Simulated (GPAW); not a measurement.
**NiAu3: relaxation of cell and atoms with PBEsol+D3(BJ)+ATM**

NiAu3:

```
CELL_PARAMETERS angstrom
4.02817 0.00000 0.00000
0.00000 4.02817 0.00000
0.00000 0.00000 4.02817
ATOMIC_POSITIONS crystal
Au 0.50000 0.50000 0.00000
Au 0.00000 0.50000 0.50000
Au 0.50000 0.00000 0.50000
Ni 0.00000 0.00000 0.00000
```

The cell comes from a database or a generator and needn't be the stable form of this composition.

```yaml
Program: GPAW 26.7.0
Task: relaxation of cell and atoms
Functional: PBEsol
Dispersion: D3(BJ)+ATM
Potentials_or_basis: PAW data sets generated in the run's folder for this functional
Cutoff: 600 eV
Basis: pw
k_mesh: 5 × 5 × 5
Occupations: fermi-dirac, width 0.05 eV
Spin: collinear spin, ferromagnetic start
Starting_moments: "[0.0, 0.0, 0.0, 1.0] μB"
Maxiter: 150
Optimizer: BFGS
Fmax: 0.02 eV/Å
Max_steps: 60
Convergence: density=1e-05 forces=0.0001
```

| Quantity | Value |
| --- | --- |
| Relaxed volume | 15.33 Å³/atom |
| Relaxed cell | a = 3.944 Å, b = 3.944 Å, c = 3.944 Å, α = 90.00°, β = 90.00°, γ = 90.00° |
| Space group after relaxing (to 0.05 Å) | Pm-3m (No. 221) |
| Energy gained by relaxing | 36.4 meV/atom |
| Ionic steps | 4 |
| Pressure after relaxing | -0.1 GPa |
| Band gap on the k mesh | none (metal or under the smearing width) |
| Net moment | 0.00 μB per cell |
| Dispersion energy per atom | -0.503 eV |

Step by step:
```tsv
step	energy change (eV)	largest force (eV/Å)	pressure (GPa)	volume (Å³)
1	0.0000	0.0000	-10.89	65.36
2	-0.0485	0.0000	-9.11	64.59
3	-0.1447	0.0000	0.96	61.03
4	-0.1456	0.0000	-0.06	61.34
```

Final structure:
```
Au Ni
1.0
     3.94379    0.00000    0.00000
     0.00000    3.94379    0.00000
     0.00000    0.00000    3.94379
Au Ni
3 1
Cartesian
  1.9719 1.9719 0.0000
  0.0000 1.9719 1.9719
  1.9719 0.0000 1.9719
  0.0000 0.0000 0.0000
```

Levels at points of the mesh, in eV from the Fermi level:
Spin up:
```
           k point  band 21  band 22  band 23  band 24  band 25  band 26  band 27  band 28
(0.00, 0.00, 0.00)    -0.48    -0.20    -0.20    -0.20     1.06     1.06     1.06     6.41
```
Spin down:
```csv
k point,band 21,band 22,band 23,band 24,band 25,band 26,band 27,band 28
"(0.00, 0.00, 0.00)",-0.48,-0.20,-0.20,-0.20,1.06,1.06,1.06,6.41
```

It took 3 min on 1 thread of Arm Neoverse V2 (shared host), peak memory 0.25 GiB.

Caveat: with this Au data set, volumes or pressures lay over 1.5 % or 2 GPa off other programs in two to four cells of ten; each step starts from the last one's moments, so a moment once lost doesn't come back; the stock nickel data set gives pressures a few GPa off other programs; the real-space grid changes only in steps as the cell moves; pairwise dispersion overbinds metals, which lowers pressure and volume. The run has no spin-orbit coupling, so splittings on Au are missing.
